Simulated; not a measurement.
# KRu: from a guess to a relaxed structure, part 4 of 4

The task: take a trial cell of KRu to zero force and stress.

DFT PBE, scalar-relativistic, plane waves, PAW. Earlier steps stand in the parts before.

**6. Relaxing again on a mesh for the new cell**

The input, input.yaml:

```yaml
crystal:
  lattice:
    - [3.7467178248, 0.0, 0.0]
    - [0.0, 3.7467178248, 0.0]
    - [0.0, 0.0, 3.7467178248]
  atoms:
    - { symbol: K, position: [0.5, 0.5, 0.5] }
    - { symbol: Ru, position: [0.0, 0.0, 0.0], spin: 2.2 }
basis:
  ecutwfc: 420
kpoints:
  mp_grid: { grid: [14, 14, 14] }
hamiltonian:
  xc: pbe
scf:
  occupations: { method: gaussian, width: 0.1 }
output:
  forces: true
  stress: true
  eigenvalues: true
  populations: true
magnetization:
  spin_polarized: true
relax:
  adjacent_minimum: "off"
  f_tol: 0.01
  max_steps: 80
  cell: { stress_tol: 0.05 }
```

Started as:

```bash
$ dft run input.yaml --threads 1 --pin off --max-ram 2048MiB --backend cpu --events-out ev --progress --plain --runs-dir out
```

What it wrote, cut to the lines that bear on the results:

```text
Warning: RAYON_NUM_THREADS=1 ignored (pool sized by the plan → 1); use --threads N
[...]
Pseudopotentials: kind: paw
Pseudopotential: K, paw, valence charge 9, recommended cutoff 420 eV (normal), K.paw
Pseudopotential: Ru, paw, valence charge 16, recommended cutoff 420 eV (normal), Ru.paw
Functional definition: PBE
[...]
Crystal: 2 atoms, lattice volume = 52.596 Å³
[...]
  F+E_penalty+E_count = -7412.40594589 eV   max|allowed force component| = 5.128e-30 eV/Å   (the final SCF, on the basis selected at the relaxed cell)
  cell:  # Å, volume = 52.5960 Å³
    - [3.7467178248, 0.0, 0.0]
    - [0.0, 3.7467178248, 0.0]
    - [0.0, 0.0, 3.7467178248]
  atoms:
    - { symbol: K, position: [0.5, 0.5, 0.5] }
    - { symbol: Ru, position: [0.0, 0.0, 0.0] }
--- Löwdin populations: 2 sites ---
  site symbol       q [e]    m [muB]
     0      K      8.4974    -0.0101
     1     Ru     16.3580     2.0907
  spilling = 0.005786 (of n_electrons = 25.000000)
```

Run time: 29 s. Hardware: 1 thread of Arm Neoverse V2, shared host; peak memory 0.52 GiB.

Relaxation path:

| step | energy from step 1 (eV/cell) | largest force component (eV/Å) | pressure (GPa) | volume (Å³) |
| --- | --- | --- | --- | --- |
| 1 | 0.0000 | 0.0000 | 0.00 | 52.60 |
| 2 | 0.0000 | 0.0000 | 0.00 | 52.60 |

Step 1 is the start. Step 2 repeats the geometry before it on a plane-wave basis chosen anew for that cell, so its energy need not be comparable with the rows above.

|  | before | after | change |
| --- | --- | --- | --- |
| a (Å) | 3.747 | 3.747 | 0.0 % |
| b (Å) | 3.747 | 3.747 | 0.0 % |
| c (Å) | 3.747 | 3.747 | 0.0 % |
| volume (Å³/atom) | 26.30 | 26.30 | 0.0 % |
| shortest distance (Å) | 3.245 | 3.245 | 0.0 % |
| space group (0.01 Å) | Pm-3m | Pm-3m | same |

The run keeps the 48 symmetry operations of the start, so it could not have lowered the symmetry.

By site:

```tsv
atom	moment in the atom's sphere (μB)	Löwdin electrons
K1	0.00	8.50
Ru2	1.99	16.36
```

**7. Variant: occupations.method cold, occupations.width 0.025, preconditioner kerker_dos**

The input, input.yaml:

```yaml
crystal:
  lattice:
    - [3.7467178248, 0.0, 0.0]
    - [0.0, 3.7467178248, 0.0]
    - [0.0, 0.0, 3.7467178248]
  atoms:
    - { symbol: K, position: [0.5, 0.5, 0.5] }
    - { symbol: Ru, position: [0.0, 0.0, 0.0], spin: 2.2 }
basis:
  ecutwfc: 420
kpoints:
  mp_grid: { grid: [14, 14, 14] }
hamiltonian:
  xc: pbe
scf:
  occupations: { method: cold, width: 0.025 }
  mixing: { preconditioner: kerker_dos }
output:
  forces: true
  eigenvalues: true
  stress: true
magnetization:
  spin_polarized: true
```

Started as:

```bash
$ dft run input.yaml --threads 1 --pin off --max-ram 2048MiB --backend cpu --events-out ev --progress --plain --runs-dir out
```

What it wrote:

```text
Warning: RAYON_NUM_THREADS=1 ignored (pool sized by the plan → 1); use --threads N
[... 9 set-up lines as earlier in the session ...]
Crystal: 2 atoms, lattice volume = 52.596 Å³
Basis set: ecut = 420 eV, 1021 PW (Γ), exchange–correlation on 54×54×54 points (8 copies of the dense FFT grid, shifted against one another)
Bands: 18, of which v1, the nominal top of the filled ones, is band 13 counted from 1 (12 counted from 0)
[... 2 set-up lines as earlier in the session ...]
Magnetic group: BNS 221.92 (UNI 1594), of the structure as read, at distance tolerance 3.7e-5 Å
k-points: 120 of 2744
[... 6 set-up lines as earlier in the session ...]
Starting moments: Σ|m| = 2.2 μB on 1 of 2 sites
[... 2 set-up lines as earlier in the session ...]
spin=Collinear: DOS-adaptive Kerker preconditioning applied to the charge; magnetization (m = ρ↑ − ρ↓) channel mixes plain (no charge-response kernel on spin).
SCF iter   1: F=—  HF=-7414.218820 eV  |F-HF|=—  |Δ(HF+E_count)|=         —  Δρ=4.88e-2 (↑4.88e-2 ↓4.87e-2)  dr2=8.32e0  dr2_m=3.63e-2  M=2.237 μB ∫|m|=2.268 μB  β_m=0.30  ethr=3.10e-3  ⟨swp⟩=6.0  Hψ=23061  notcnv=0
Mixer restart at iter 1: flushing history
SCF iter   2: F=—  HF=-7413.525089 eV  |F-HF|=—  |Δ(HF+E_count)|=   6.94e-1  Δρ=4.10e-2 (↑3.41e-2 ↓4.10e-2)  dr2=5.39e0  dr2_m=2.78e-2  M=2.331 μB ∫|m|=2.365 μB  β_m=0.65  ethr=3.10e-3  ⟨swp⟩=2.5  Hψ=8658  notcnv=0  defer=256
SCF iter   3: F=—  HF=-7412.179694 eV  |F-HF|=—  |Δ(HF+E_count)|=    1.35e0  Δρ=1.43e-2 (↑1.43e-2 ↓1.20e-2)  dr2=3.07e-1  dr2_m=3.06e-3  M=2.326 μB ∫|m|=2.386 μB  β_m=0.82  ethr=3.10e-3  ⟨swp⟩=3.5  Hψ=10036  notcnv=0  defer=259
SCF iter   4: F=—  HF=-7412.390049 eV  |F-HF|=—  |Δ(HF+E_count)|=   2.10e-1  Δρ=5.07e-3 (↑4.70e-3 ↓5.07e-3)  dr2=7.84e-2  dr2_m=4.41e-4  M=2.161 μB ∫|m|=2.227 μB  β_m=0.91  ethr=1.23e-3  ⟨swp⟩=2.3  Hψ=9961  notcnv=0  defer=275
SCF iter   5: F=—  HF=-7412.400505 eV  |F-HF|=—  |Δ(HF+E_count)|=   1.05e-2  Δρ=2.45e-3 (↑2.45e-3 ↓2.26e-3)  dr2=1.79e-2  dr2_m=4.03e-4  M=2.077 μB ∫|m|=2.150 μB  β_m=0.96  ethr=3.13e-4  ⟨swp⟩=2.5  Hψ=7458  notcnv=0  defer=275
SCF iter   6: F=—  HF=-7412.395679 eV  |F-HF|=—  |Δ(HF+E_count)|=   4.83e-3  Δρ=9.38e-4 (↑7.45e-4 ↓9.38e-4)  dr2=1.60e-3  dr2_m=2.87e-5  M=2.036 μB ∫|m|=2.113 μB  β_m=0.98  ethr=7.15e-5  ⟨swp⟩=2.1  Hψ=6860  notcnv=0  defer=275
SCF iter   7: F=—  HF=-7412.395881 eV  |F-HF|=—  |Δ(HF+E_count)|=   2.02e-4  Δρ=4.45e-4 (↑3.38e-4 ↓4.45e-4)  dr2=1.85e-4  dr2_m=2.62e-5  M=2.033 μB ∫|m|=2.109 μB  β_m=0.99  ethr=6.39e-6  ⟨swp⟩=2.7  Hψ=7530  notcnv=0  defer=275
SCF iter   8: F=—  HF=-7412.396023 eV  |F-HF|=—  |Δ(HF+E_count)|=   1.41e-4  Δρ=1.66e-4 (↑1.02e-4 ↓1.66e-4)  dr2=2.25e-5  dr2_m=3.86e-6  M=2.038 μB ∫|m|=2.113 μB  β_m=0.99  ethr=7.40e-7  ⟨swp⟩=2.1  Hψ=5509  notcnv=0  defer=275
SCF iter   9: F=—  HF=-7412.395333 eV  |F-HF|=—  |Δ(HF+E_count)|=         —  Δρ=1.96e-4 (↑9.42e-5 ↓1.96e-4)  dr2=1.54e-5  dr2_m=8.53e-6  M=2.033 μB ∫|m|=2.109 μB  β_m=0.99  ethr=8.99e-8  ⟨swp⟩=2.0  Hψ=5399  notcnv=0  defer=275
Mixer restart at iter 9: flushing history
iteration 9: the input's own smearing fills from here on; a Gaussian of 0.025 eV has filled iterations ahead of it
SCF iter  10: F=—  HF=-7412.395338 eV  |F-HF|=—  |Δ(HF+E_count)|=   4.73e-6  S|Δr|=    0.00e0  Δρ=6.84e-5 (↑5.52e-5 ↓6.84e-5)  dr2=1.47e-6  dr2_m=1.14e-6  M=2.031 μB ∫|m|=2.107 μB  β_m=1.00  ethr=6.17e-8  ⟨swp⟩=2.2  Hψ=5441  notcnv=0  defer=275
SCF iter  11: F=—  HF=-7412.395340 eV  |F-HF|=—  |Δ(HF+E_count)|=   1.82e-6  S|Δr|=    0.00e0  Δρ=3.13e-5 (↑1.89e-5 ↓3.13e-5)  dr2=5.96e-7  dr2_m=1.52e-7  M=2.029 μB ∫|m|=2.106 μB  β_m=1.00  ethr=5.89e-9  ⟨swp⟩=2.0  Hψ=6654  notcnv=0  defer=275
SCF iter  12: F=—  HF=-7412.395340 eV  |F-HF|=—  |Δ(HF+E_count)|=   3.09e-7  S|Δr|=    0.00e0  Δρ=8.07e-6 (↑7.26e-6 ↓8.07e-6)  dr2=1.42e-7  dr2_m=1.25e-9  M=2.028 μB ∫|m|=2.105 μB  β_m=1.00  ethr=2.38e-9  ⟨swp⟩=2.0  Hψ=5032  notcnv=0  defer=275
SCF iter  13: F=—  HF=-7412.395340 eV  |F-HF|=—  |Δ(HF+E_count)|=   1.96e-8  S|Δr|=    0.00e0  Δρ=6.84e-6 (↑3.34e-6 ↓6.84e-6)  dr2=2.92e-8  dr2_m=6.93e-9  M=2.028 μB ∫|m|=2.105 μB  β_m=1.00  ethr=4.00e-10  ⟨swp⟩=7.3  Hψ=17178  notcnv=0
SCF iter  14: F=-7412.395340 eV  HF=-7412.395340 eV  |F-HF|=8.24e-10  |Δ(HF+E_count)|=   6.82e-9  S|Δr|=    0.00e0  Δρ=2.03e-6 (↑1.08e-6 ↓2.03e-6)  dr2=3.73e-9  dr2_m=4.45e-10  M=2.028 μB ∫|m|=2.105 μB  ethr=1.17e-10  ⟨swp⟩=3.0  Hψ=11274  notcnv=0
SCF 1 converged in 14 iterations: F = -7412.395340 eV  dr2 = 3.73e-9
this state was not tested for a lower state beside it, because cold or Methfessel-Paxton smearing, or corrected tetrahedra, fill the levels in a way that the test cannot read (fill_not_monotonic; see scf.lower_state_search)
SCF converged after 14 iterations
Magnetization: 2.0280 μB (13.5140 up, 11.4860 down)
Absolute magnetization: 2.1052 μB (∫|ρ↑−ρ↓|, with the PAW one-centre terms)
Spin contamination: 0.0354 ħ² per cell (⟨S²⟩ above its minimum at these occupations)
Per-site moments (μB) at R_I (Å): [(-0.00647431313641737, 1.3384605370491192), (1.978274724656154, 1.3384605370491192)]
Free energy (F): -7412.395340 eV
Harris-Foulkes:  -7412.395340 eV  (|F-HF|=8.24e-10)
Internal energy: -7412.395429 eV  (E = F + TS)
E sigma→0 (E₀):  -7412.395370 eV
Entropy (-TS):   0.000089 eV (0.044 meV/atom)
Fermi energy:    8.450562 eV
--- Per-component energies (eV) ---
  E_band       = -332.056001
  E_kinetic    = 770.074449
  E_local      = -2582.368015  (includes V_loc(G=0)·N_el)
  E_nonlocal   = 363.437919
  E_hartree    = 885.691835
  E_xc         = -322.143739
  E_vxc        = -399.103739  (∫ρ·V_xc dr)
  E_paw        = -4245.863695  (= ΣΔE_a)
  E_vpaw       = -255.482609  (= ΣTr[D̂ρ^β])
  E_aug_tail   = -0.000189  (compensation charges beyond the density's cutoff)
  E_ewald      = -2281.223994
  E_smearing   = 0.000089  (= −TS)
  E_closure    = -0.000000  (closes the sum)
  Σ components = -7412.395340   (vs F -7412.395340, Δ=0.00e0)
--- Forces (eV/Å), atoms counted from 1 ---
  atom   1  K      0.00000000    -0.00000000    -0.00000000
  atom   2  Ru     0.00000000     0.00000000     0.00000000
  max |Σ_I F_I| component: 3.16e-30 eV/Å
--- Stress (GPa, compression-positive) ---
       -0.111794       0.000000       0.000000
       -0.000000      -0.111794       0.000000
        0.000000       0.000000      -0.111794
  P = ⅓ Tr σ = -0.1118 GPa (-1.118 kbar)
--- Band table (eV; the first three rows and the last of 240) ---
  k-point 0 ↑: bands = ["-63.8229", "-33.9005", "-33.9005", "-33.9005", "-21.3408", "-4.7594", "-4.7594", "-4.7594", "4.9351", "6.3273", "6.3273", "7.3660", "7.3660", "7.3660", "14.1634", "14.1634", "16.2366", "16.2366"]
  k-point 1 ↑: bands = ["-63.8229", "-33.9012", "-33.9005", "-33.9005", "-21.3393", "-4.7806", "-4.7583", "-4.7583", "5.0102", "6.3399", "6.3639", "7.3550", "7.3550", "7.3703", "14.0166", "14.1325", "16.0281", "16.0281"]
  k-point 2 ↑: bands = ["-63.8228", "-33.9030", "-33.9003", "-33.9003", "-21.3352", "-4.8396", "-4.7553", "-4.7553", "5.2287", "6.3759", "6.4715", "7.3246", "7.3246", "7.3823", "13.5250", "14.0449", "15.6116", "15.6116"]
  k-point 119 ↓: bands = ["-62.5112", "-32.5154", "-32.5154", "-32.5154", "-21.2638", "-5.0456", "-5.0456", "-5.0456", "8.1116", "8.1116", "8.1116", "9.2215", "9.2215", "10.6753", "10.6753", "10.6753", "13.5011", "17.7696"]
```

Wall time 18 s (1 thread of Arm Neoverse V2, shared host); peak memory 0.5 GiB.

```tsv
run	ending	energy change	pressure (GPa)	gap (eV)	abs. moment (μB)	force (eV/Å)	cycles	time
step 6	converged	0	0.0	0.00	2.12	0.00	-	29 s
variant	converged	0.0 meV/atom (σ→0)	-0.1	0.00	2.11	0.00	14	18 s
```

Changing the smearing and mixing leaves the energy as it was (0.0 meV/atom).

**8. Results**

This closing draws on all 4 parts. Changes of volume or cell count from the first structure of part 1.

| quantity | value |
| --- | --- |
| symmetry at the end (tolerance 0.05 Å) | space group Pm-3m (No. 221) |
| conventional cell | a = 3.747 Å, b = 3.747 Å, c = 3.747 Å, α = 90.00°, β = 90.00°, γ = 90.00° |
| volume | 26.30 Å³/atom |
| energy over the elements | +2.04 eV/atom |
| gap on the mesh | none (metal) |
| total moment | 2.05 μB/cell |

In words: The space group Pm-3m (No. 221) is kept, and the volume per atom grows by 6.1 % from the first guess. With a positive formation energy it can't be a ground state. No finished test with a distortion of lower symmetry is shown, so the end may be a saddle point. Other magnetic orders were not searched.
